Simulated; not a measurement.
# SnSb: a strain scan

The task, for SnSb: strain the cell along the Voigt pattern (0, 1, 0, 0, 0, 0).

Program: an electronic-structure code. Level of theory: DFT PBE, scalar-relativistic, plane waves, PAW. These are calculated values, not measurements.

## 1. Starting point

The structure is cubic, space group Fm-3m (No. 225). The conventional cell has a = 6.130 Å, b = 6.130 Å, c = 6.130 Å, α = 90.00°, β = 90.00°, γ = 90.00°. Sn (site symmetry m-3m) has 6 Sb at 3.06 Å as nearest neighbours. Sb (site symmetry m-3m) is surrounded by 6 Sn at 3.06 Å.

Coordinates:

```cif
data_structure
_symmetry_space_group_name_H-M 'Fm-3m'
_symmetry_Int_Tables_number 225
_cell_length_a 6.1300
_cell_length_b 6.1300
_cell_length_c 6.1300
_cell_angle_alpha 90.000
_cell_angle_beta 90.000
_cell_angle_gamma 90.000
_cell_volume 230.35
loop_
_atom_site_label
_atom_site_type_symbol
_atom_site_symmetry_multiplicity
_atom_site_Wyckoff_symbol
_atom_site_fract_x
_atom_site_fract_y
_atom_site_fract_z
_atom_site_occupancy
Sn1 Sn 4 a 0.00000 0.00000 0.00000 1
Sb1 Sb 4 b 0.50000 0.00000 0.00000 1
```

Source of the structure: the Crystallography Open Database.

## 2. A first look at the start

File input.yaml:

```yaml
crystal:
  lattice:
    - [0.0, 3.065, 3.065]
    - [3.065, 0.0, 3.065]
    - [3.065, 3.065, 0.0]
  atoms:
    - { symbol: Sn, position: [0.0, 0.0, 0.0] }
    - { symbol: Sb, position: [0.5, 0.5, 0.5] }
basis:
  ecutwfc: 420
kpoints:
  mp_grid: { grid: [6, 6, 6] }
hamiltonian:
  xc: pbe
scf:
  occupations: { method: gaussian, width: 0.1 }
output:
  forces: true
  stress: true
  eigenvalues: true
```

Launch:

```sh
dft run input.yaml --threads 1 --pin off --max-ram 1228MiB --backend cpu --events-out ev --progress --plain --runs-dir out
```

The log of the run:

```text
Warning: RAYON_NUM_THREADS=1 ignored (pool sized by the plan → 1); use --threads N
Engine: dft, x86_64-unknown-linux-gnu
Pseudopotentials: kind: paw
Pseudopotential: Sn, paw, valence charge 14, recommended cutoff 420 eV (normal), Sn.paw
Pseudopotential: Sb, paw, valence charge 15, recommended cutoff 420 eV (normal), Sb.paw
Functional definition: PBE
  parameter kappa = 0.804
  parameter beta = 0.06672455060314922
  exchange = pbe_x(kappa = kappa, mu = beta*pi^2/3)
  correlation = pbe_c(beta = beta)
Crystal: 2 atoms, lattice volume = 57.587 Å³
Basis set: ecut = 420 eV, 1139 PW (Γ), exchange–correlation on 60×60×60 points (8 copies of the dense FFT grid, shifted against one another)
Bands: 19, of which v1, the nominal top of the filled ones, is band 15 counted from 1 (14 counted from 0)
Symmetry: 48 space group operations
Space group: Fm-3m (ITA 225), of the structure as read, at distance tolerance 3.9e-5 Å
k-points: 16 of 216
Non-local potential: Sn, projectors of the file, l = 0: 2, l = 1: 2, l = 2: 2, l = 3: 2
Non-local potential: Sb, projectors of the file, l = 0: 2, l = 1: 2, l = 2: 2, l = 3: 2
PAW form: soft (Blöchl's): semilocal exchange-correlation on the pseudo side does not see the compensation charge
PAW one-centre angular grid: Sn, 590 points (default); XC on 64 Gauss nodes
PAW one-centre angular grid: Sb, 590 points (default); XC on 64 Gauss nodes
Initial density: superposition of atomic densities (neutral atoms: chi_scale 0, normalization atom), corrected by the library's trained network
Initial wavefunctions: pseudopotential atomic-orbital guess
Functional: x = pbe(κ = 0.804, μ = 0.2195149727645171), c = pbe(β = 0.06672455060314922)
SCF iter   1: F=—  HF=-12508.690638 eV  |F-HF|=—  |Δ(HF+E_count)|=         —  Δρ=1.16e-3  dr2=9.54e-4  ethr=1.77e-3  ⟨swp⟩=6.5  Hψ=1551  notcnv=0
preconditioner: auto → none  [insulator: Δε(μ)=0.252 eV  Ē_g=17.621 eV  σ=0.100 eV  W_gap=0.62  n_scr=14 (ndim 8)  ℏωp=21.3 eV  f_vac=0.000  D(μ)=1.48/eV (n_scr^D=14)  ε∞_Penn≈2.5]
SCF iter   2: F=—  HF=-12508.689243 eV  |F-HF|=—  |Δ(HF+E_count)|=   1.39e-3  Δρ=4.22e-4  dr2=1.26e-4  ethr=3.29e-6  ⟨swp⟩=2.1  Hψ=663  notcnv=0
SCF iter   3: F=—  HF=-12508.689221 eV  |F-HF|=—  |Δ(HF+E_count)|=   2.26e-5  Δρ=1.84e-4  dr2=1.12e-5  ethr=4.34e-7  ⟨swp⟩=3.0  Hψ=486  notcnv=0
SCF iter   4: F=—  HF=-12508.689232 eV  |F-HF|=—  |Δ(HF+E_count)|=   1.09e-5  Δρ=5.98e-5  dr2=1.02e-6  ethr=3.88e-8  ⟨swp⟩=2.0  Hψ=371  notcnv=0
iter 5 did not close the SCF: its close was put off for the readings that it lacked (scf_convergence_deferred on its scf_iter line)
SCF iter   5: F=-12508.689233 eV  HF=-12508.689233 eV  |F-HF|=4.87e-8  |Δ(HF+E_count)|=   1.04e-6  Δρ=9.49e-6  dr2=6.95e-8  ethr=3.53e-9  ⟨swp⟩=2.0  Hψ=531  notcnv=0
SCF iter   6: F=-12508.689233 eV  HF=-12508.689233 eV  |F-HF|=7.57e-10  |Δ(HF+E_count)|=   1.40e-8  Δρ=2.28e-6  dr2=2.73e-9  ethr=2.40e-10  ⟨swp⟩=4.1  Hψ=1265  notcnv=0
SCF 1 converged in 6 iterations: F = -12508.689233 eV  dr2 = 2.73e-9
SCF converged after 6 iterations
Free energy (F): -12508.689233 eV
Harris-Foulkes:  -12508.689233 eV  (|F-HF|=7.57e-10)
Internal energy: -12508.681810 eV  (E = F + TS)
E sigma→0 (E₀):  -12508.685521 eV
Entropy (-TS):   -0.007422 eV (-3.711 meV/atom)
Fermi energy:    9.918321 eV
--- Per-component energies (eV) ---
  E_band       = -253.407254
  E_kinetic    = 393.577013
  E_local      = -2455.026084  (includes V_loc(G=0)·N_el)
  E_nonlocal   = 330.213707
  E_hartree    = 1260.249148
  E_xc         = -521.021684
  E_vxc        = -192.347241  (∫ρ·V_xc dr)
  E_paw        = -8712.014386  (= ΣΔE_a)
  E_vpaw       = -850.321226  (= ΣTr[D̂ρ^β])
  E_aug_tail   = -0.000002  (compensation charges beyond the density's cutoff)
  E_ewald      = -2804.659524
  E_smearing   = -0.007422  (= −TS)
  E_closure    = -0.000000  (closes the sum)
  Σ components = -12508.689233   (vs F -12508.689233, Δ=0.00e0)
--- Forces (eV/Å), atoms counted from 1 ---
  atom   1  Sn    -0.00000000    -0.00000000    -0.00000000
  atom   2  Sb     0.00000000    -0.00000000     0.00000000
  max |Σ_I F_I| component: 8.48e-29 eV/Å
--- Stress (GPa, compression-positive) ---
        1.478966       0.000000      -0.000000
        0.000000       1.478966       0.000000
        0.000000      -0.000000       1.478966
  P = ⅓ Tr σ = 1.4790 GPa (14.790 kbar)
--- Band table (eV; the first three rows and the last of 16) ---
  k-point 0: bands = ["-18.7509", "-18.7509", "-18.7396", "-18.7396", "-18.7396", "-11.3417", "-11.3417", "-11.3322", "-11.3322", "-11.3322", "-1.6491", "7.6747", "9.2846", "9.2846", "9.2846", "14.6501", "14.6501", "14.6501", "15.5084"]
  k-point 1: bands = ["-18.7503", "-18.7503", "-18.7392", "-18.7388", "-18.7388", "-11.3448", "-11.3448", "-11.3319", "-11.3303", "-11.3303", "-1.3376", "5.8843", "9.3339", "9.3339", "10.3933", "13.4185", "13.4185", "13.6964", "15.4485"]
  k-point 2: bands = ["-18.7492", "-18.7492", "-18.7384", "-18.7370", "-18.7370", "-11.3515", "-11.3515", "-11.3315", "-11.3259", "-11.3259", "-0.4365", "3.5300", "9.5727", "9.5727", "11.0184", "11.8199", "11.8199", "12.4123", "16.9812"]
  k-point 15: bands = ["-18.7515", "-18.7480", "-18.7394", "-18.7356", "-18.7337", "-11.3647", "-11.3428", "-11.3331", "-11.3231", "-11.3176", "1.1618", "3.4167", "5.3488", "6.4036", "9.4832", "13.6085", "14.2022", "17.3799", "17.5306"]
```

Wall time 2.2 s (1 thread of an x86-64 CPU, shared host); peak memory 0.45 GiB.

No relaxation comes first: the listed cell is the starting point.

## 3. The reference: the undisturbed cell on the scan's mesh

Edit input.yaml of step 2 so:

```diff
@@ -11,3 +11,3 @@
 kpoints:
-  mp_grid: { grid: [6, 6, 6] }
+  mp_grid: { grid: [14, 14, 14] }
 hamiltonian:
@@ -15,3 +15,3 @@
 scf:
-  occupations: { method: gaussian, width: 0.1 }
+  occupations: { method: gaussian, width: 0.15 }
 output:
```

Launch:

```sh
dft run input.yaml --threads 1 --pin off --max-ram 1228MiB --backend cpu --events-out ev --progress --plain --runs-dir out
```

The log of the run:

```text
Warning: RAYON_NUM_THREADS=1 ignored (pool sized by the plan → 1); use --threads N
Engine: dft, x86_64-unknown-linux-gnu
Pseudopotentials: kind: paw
Pseudopotential: Sn, paw, valence charge 14, recommended cutoff 420 eV (normal), Sn.paw
Pseudopotential: Sb, paw, valence charge 15, recommended cutoff 420 eV (normal), Sb.paw
Functional definition: PBE
  parameter kappa = 0.804
  parameter beta = 0.06672455060314922
  exchange = pbe_x(kappa = kappa, mu = beta*pi^2/3)
  correlation = pbe_c(beta = beta)
Crystal: 2 atoms, lattice volume = 57.587 Å³
Basis set: ecut = 420 eV, 1139 PW (Γ), exchange–correlation on 60×60×60 points (8 copies of the dense FFT grid, shifted against one another)
Bands: 19, of which v1, the nominal top of the filled ones, is band 15 counted from 1 (14 counted from 0)
Symmetry: 48 space group operations
Space group: Fm-3m (ITA 225), of the structure as read, at distance tolerance 3.9e-5 Å
k-points: 104 of 2744
Non-local potential: Sn, projectors of the file, l = 0: 2, l = 1: 2, l = 2: 2, l = 3: 2
Non-local potential: Sb, projectors of the file, l = 0: 2, l = 1: 2, l = 2: 2, l = 3: 2
PAW form: soft (Blöchl's): semilocal exchange-correlation on the pseudo side does not see the compensation charge
PAW one-centre angular grid: Sn, 590 points (default); XC on 64 Gauss nodes
PAW one-centre angular grid: Sb, 590 points (default); XC on 64 Gauss nodes
Initial density: superposition of atomic densities (neutral atoms: chi_scale 0, normalization atom), corrected by the library's trained network
Initial wavefunctions: pseudopotential atomic-orbital guess
Functional: x = pbe(κ = 0.804, μ = 0.2195149727645171), c = pbe(β = 0.06672455060314922)
SCF iter   1: F=—  HF=-12508.696591 eV  |F-HF|=—  |Δ(HF+E_count)|=         —  Δρ=9.04e-4  dr2=4.24e-4  ethr=1.77e-3  ⟨swp⟩=5.9  Hψ=9799  notcnv=0
preconditioner: auto → Kerker (q_TF=auto, 2.434 Å⁻¹)  [metal: Δε(μ)=0.090 eV  Ē_g=8.891 eV  σ=0.150 eV  W_gap=0.32  n_scr=14 (ndim 8)  ℏωp=14.7 eV  f_vac=0.000  D(μ)=0.80/eV (n_scr^D=0)]
SCF iter   2: F=—  HF=-12508.695354 eV  |F-HF|=—  |Δ(HF+E_count)|=   1.24e-3  Δρ=5.90e-4  dr2=2.62e-4  ethr=1.46e-6  ⟨swp⟩=2.1  Hψ=4334  notcnv=0
SCF iter   3: F=—  HF=-12508.695334 eV  |F-HF|=—  |Δ(HF+E_count)|=   2.05e-5  Δρ=3.39e-4  dr2=9.54e-5  ethr=9.03e-7  ⟨swp⟩=2.0  Hψ=3468  notcnv=0
SCF iter   4: F=—  HF=-12508.695343 eV  |F-HF|=—  |Δ(HF+E_count)|=   9.41e-6  Δρ=1.63e-4  dr2=2.79e-5  ethr=3.29e-7  ⟨swp⟩=1.0  Hψ=1957  notcnv=0
SCF iter   5: F=—  HF=-12508.695342 eV  |F-HF|=—  |Δ(HF+E_count)|=   1.75e-6  Δρ=6.57e-5  dr2=2.19e-6  ethr=9.61e-8  ⟨swp⟩=2.0  Hψ=2947  notcnv=0
SCF iter   6: F=—  HF=-12508.695342 eV  |F-HF|=—  |Δ(HF+E_count)|=   4.02e-7  Δρ=2.94e-5  dr2=3.68e-7  ethr=7.56e-9  ⟨swp⟩=2.4  Hψ=3090  notcnv=0
SCF iter   7: F=-12508.695342 eV  HF=-12508.695342 eV  |F-HF|=2.16e-9  |Δ(HF+E_count)|=   6.43e-9  Δρ=4.48e-6  dr2=8.70e-9  ethr=3.45e-10  ⟨swp⟩=6.3  Hψ=9773  notcnv=0
SCF 1 converged in 7 iterations: F = -12508.695342 eV  dr2 = 8.70e-9
SCF converged after 7 iterations
Free energy (F): -12508.695342 eV
Harris-Foulkes:  -12508.695342 eV  (|F-HF|=2.16e-9)
Internal energy: -12508.686268 eV  (E = F + TS)
E sigma→0 (E₀):  -12508.690805 eV
Entropy (-TS):   -0.009074 eV (-4.537 meV/atom)
Fermi energy:    10.059652 eV
--- Per-component energies (eV) ---
  E_band       = -253.362471
  E_kinetic    = 393.601400
  E_local      = -2455.058551  (includes V_loc(G=0)·N_el)
  E_nonlocal   = 330.170157
  E_hartree    = 1260.283737
  E_xc         = -521.019081
  E_vxc        = -192.346121  (∫ρ·V_xc dr)
  E_paw        = -8712.004404  (= ΣΔE_a)
  E_vpaw       = -850.292472  (= ΣTr[D̂ρ^β])
  E_aug_tail   = -0.000002  (compensation charges beyond the density's cutoff)
  E_ewald      = -2804.659524
  E_smearing   = -0.009074  (= −TS)
  E_closure    = -0.000000  (closes the sum)
  Σ components = -12508.695342   (vs F -12508.695342, Δ=0.00e0)
--- Forces (eV/Å), atoms counted from 1 ---
  atom   1  Sn    -0.00000000     0.00000000     0.00000000
  atom   2  Sb     0.00000000    -0.00000000    -0.00000000
  max |Σ_I F_I| component: 5.60e-29 eV/Å
--- Stress (GPa, compression-positive) ---
        1.571700      -0.000000       0.000000
       -0.000000       1.571700      -0.000000
       -0.000000       0.000000       1.571700
  P = ⅓ Tr σ = 1.5717 GPa (15.717 kbar)
--- Band table (eV; the first three rows and the last of 104) ---
  k-point 0: bands = ["-18.7145", "-18.7145", "-18.7028", "-18.7028", "-18.7028", "-11.3755", "-11.3755", "-11.3661", "-11.3661", "-11.3661", "-1.6447", "7.6730", "9.2895", "9.2895", "9.2895", "14.6468", "14.6468", "14.6468", "15.5090"]
  k-point 1: bands = ["-18.7143", "-18.7143", "-18.7027", "-18.7026", "-18.7026", "-11.3760", "-11.3760", "-11.3661", "-11.3658", "-11.3658", "-1.5871", "7.1710", "9.2969", "9.2969", "9.6673", "14.3335", "14.3335", "14.4127", "15.4029"]
  k-point 2: bands = ["-18.7140", "-18.7140", "-18.7025", "-18.7021", "-18.7021", "-11.3778", "-11.3778", "-11.3659", "-11.3647", "-11.3647", "-1.4152", "6.2252", "9.3238", "9.3238", "10.2354", "13.6625", "13.6625", "13.8905", "15.3829"]
  k-point 103: bands = ["-18.7148", "-18.7114", "-18.7015", "-18.6998", "-18.6969", "-11.3960", "-11.3793", "-11.3644", "-11.3599", "-11.3517", "1.2639", "3.1612", "5.6036", "6.0668", "10.5089", "12.4226", "15.0538", "16.5099", "17.6763"]
```

Wall time 7.9 s (1 thread of an x86-64 CPU, shared host); peak memory 0.54 GiB.

Reference values: F = -12508.6953 eV; pressure 1.57 GPa; largest force 0.000 eV/Å; gap on the mesh none (metal).

## 4. Next: a strain scan

The cell is strained by ε times the Voigt pattern (0, 1, 0, 0, 0, 0) (xx, yy, zz, yz, xz, xy; engineering shear), with fractional coordinates fixed (clamped ions). The stress on the pattern is the sum of the stress components weighted by it, tension positive.

## 5. ε = -0.0600

Edit input.yaml of step 3 so:

```diff
@@ -2,5 +2,5 @@
   lattice:
-    - [0.0, 3.065, 3.065]
+    - [0.0, 2.8811, 3.065]
     - [3.065, 0.0, 3.065]
-    - [3.065, 3.065, 0.0]
+    - [3.065, 2.8811, 0.0]
   atoms:
```

Launch:

```sh
dft run input.yaml --threads 1 --pin off --max-ram 1228MiB --backend cpu --events-out ev --progress --plain --runs-dir out
```

The log of the run:

```text
Warning: RAYON_NUM_THREADS=1 ignored (pool sized by the plan → 1); use --threads N
Engine: dft, x86_64-unknown-linux-gnu
Pseudopotentials: kind: paw
Pseudopotential: Sn, paw, valence charge 14, recommended cutoff 420 eV (normal), Sn.paw
Pseudopotential: Sb, paw, valence charge 15, recommended cutoff 420 eV (normal), Sb.paw
Functional definition: PBE
  parameter kappa = 0.804
  parameter beta = 0.06672455060314922
  exchange = pbe_x(kappa = kappa, mu = beta*pi^2/3)
  correlation = pbe_c(beta = beta)
Crystal: 2 atoms, lattice volume = 54.131 Å³
Basis set: ecut = 420 eV, 1057 PW (Γ), exchange–correlation on 60×60×60 points (8 copies of the dense FFT grid, shifted against one another)
Bands: 19, of which v1, the nominal top of the filled ones, is band 15 counted from 1 (14 counted from 0)
Symmetry: 16 space group operations
Space group: I4/mmm (ITA 139), of the structure as read, at distance tolerance 3.8e-5 Å
k-points: 244 of 2744
Non-local potential: Sn, projectors of the file, l = 0: 2, l = 1: 2, l = 2: 2, l = 3: 2
Non-local potential: Sb, projectors of the file, l = 0: 2, l = 1: 2, l = 2: 2, l = 3: 2
PAW form: soft (Blöchl's): semilocal exchange-correlation on the pseudo side does not see the compensation charge
PAW one-centre angular grid: Sn, 590 points (default); XC on 64 Gauss nodes
PAW one-centre angular grid: Sb, 590 points (default); XC on 64 Gauss nodes
Initial density: superposition of atomic densities (neutral atoms: chi_scale 0, normalization atom), corrected by the library's trained network
Initial wavefunctions: pseudopotential atomic-orbital guess
Functional: x = pbe(κ = 0.804, μ = 0.2195149727645171), c = pbe(β = 0.06672455060314922)
SCF iter   1: F=—  HF=-12508.550566 eV  |F-HF|=—  |Δ(HF+E_count)|=         —  Δρ=1.10e-3  dr2=6.82e-4  ethr=1.77e-3  ⟨swp⟩=5.8  Hψ=22915  notcnv=0
preconditioner: auto → Kerker (q_TF=auto, 2.459 Å⁻¹)  [metal: Δε(μ)=0.029 eV  Ē_g=17.933 eV  σ=0.150 eV  W_gap=0.11  n_scr=14 (ndim 8)  ℏωp=22.0 eV  f_vac=0.000  D(μ)=0.73/eV (n_scr^D=0)]
SCF iter   2: F=—  HF=-12508.549258 eV  |F-HF|=—  |Δ(HF+E_count)|=   1.31e-3  Δρ=6.21e-4  dr2=2.96e-4  ethr=2.35e-6  ⟨swp⟩=2.1  Hψ=10086  notcnv=0
SCF iter   3: F=—  HF=-12508.549203 eV  |F-HF|=—  |Δ(HF+E_count)|=   5.47e-5  Δρ=3.39e-4  dr2=9.21e-5  ethr=1.02e-6  ⟨swp⟩=2.5  Hψ=6445  notcnv=0
SCF iter   4: F=—  HF=-12508.549207 eV  |F-HF|=—  |Δ(HF+E_count)|=   3.37e-6  Δρ=1.67e-4  dr2=2.58e-5  ethr=3.18e-7  ⟨swp⟩=2.2  Hψ=7034  notcnv=0
SCF iter   5: F=—  HF=-12508.549205 eV  |F-HF|=—  |Δ(HF+E_count)|=   1.10e-6  Δρ=7.56e-5  dr2=2.55e-6  ethr=8.91e-8  ⟨swp⟩=2.0  Hψ=6912  notcnv=0
SCF iter   6: F=—  HF=-12508.549206 eV  |F-HF|=—  |Δ(HF+E_count)|=   7.09e-8  Δρ=2.82e-5  dr2=2.91e-7  ethr=8.78e-9  ⟨swp⟩=2.5  Hψ=6277  notcnv=0
SCF iter   7: F=-12508.549205 eV  HF=-12508.549205 eV  |F-HF|=6.69e-9  |Δ(HF+E_count)|=   4.95e-8  Δρ=5.39e-6  dr2=1.24e-8  ethr=3.45e-10  ⟨swp⟩=6.1  Hψ=21650  notcnv=0
SCF 1 converged in 7 iterations: F = -12508.549205 eV  dr2 = 1.24e-8
SCF converged after 7 iterations
Free energy (F): -12508.549205 eV
Harris-Foulkes:  -12508.549205 eV  (|F-HF|=6.69e-9)
Internal energy: -12508.540888 eV  (E = F + TS)
E sigma→0 (E₀):  -12508.545047 eV
Entropy (-TS):   -0.008317 eV (-4.159 meV/atom)
Fermi energy:    11.025199 eV
--- Per-component energies (eV) ---
  E_band       = -228.790413
  E_kinetic    = 395.776519
  E_local      = -2371.665844  (includes V_loc(G=0)·N_el)
  E_nonlocal   = 330.612686
  E_hartree    = 1230.589436
  E_xc         = -521.946402
  E_vxc        = -193.636405  (∫ρ·V_xc dr)
  E_paw        = -8712.493048  (= ΣΔE_a)
  E_vpaw       = -851.050464  (= ΣTr[D̂ρ^β])
  E_aug_tail   = -0.000002  (compensation charges beyond the density's cutoff)
  E_ewald      = -2859.414233
  E_smearing   = -0.008317  (= −TS)
  E_closure    = -0.000000  (closes the sum)
  Σ components = -12508.549205   (vs F -12508.549205, Δ=0.00e0)
--- Forces (eV/Å), atoms counted from 1 ---
  atom   1  Sn    -0.00000000    -0.00000000    -0.00000000
  atom   2  Sb     0.00000000     0.00000000    -0.00000000
  max |Σ_I F_I| component: 3.64e-29 eV/Å
--- Stress (GPa, compression-positive) ---
        2.887780       0.000000       0.000000
       -0.000000      13.323654       0.000000
        0.000000       0.000000       2.887780
  P = ⅓ Tr σ = 6.3664 GPa (63.664 kbar)
--- Band table (eV; the first three rows and the last of 244) ---
  k-point 0: bands = ["-17.8527", "-17.8213", "-17.8213", "-17.8067", "-17.7929", "-10.5000", "-10.4837", "-10.4827", "-10.4827", "-10.4710", "-1.1826", "9.1152", "9.5931", "10.4821", "10.4821", "15.1586", "15.1586", "16.3204", "16.3204"]
  k-point 1: bands = ["-17.8525", "-17.8211", "-17.8210", "-17.8065", "-17.7928", "-10.5013", "-10.4843", "-10.4824", "-10.4821", "-10.4709", "-1.1213", "8.3556", "9.8781", "10.4704", "10.8382", "14.8576", "14.9050", "16.2541", "16.4614"]
  k-point 2: bands = ["-17.8517", "-17.8205", "-17.8204", "-17.8060", "-17.7925", "-10.5047", "-10.4864", "-10.4818", "-10.4802", "-10.4703", "-0.9380", "7.2512", "10.0200", "10.4455", "11.4363", "14.2107", "14.3335", "15.9637", "16.3658"]
  k-point 243: bands = ["-17.8547", "-17.8121", "-17.8121", "-17.8020", "-17.7960", "-10.5458", "-10.4795", "-10.4735", "-10.4620", "-10.4620", "2.1706", "5.0193", "5.4350", "7.7376", "7.7376", "13.2689", "18.1386", "18.1386", "21.3341"]
```

Run time: 18 s. Hardware: 1 thread of an x86-64 CPU, shared host; peak memory 0.62 GiB.

(Continued in part 2 of 2.)
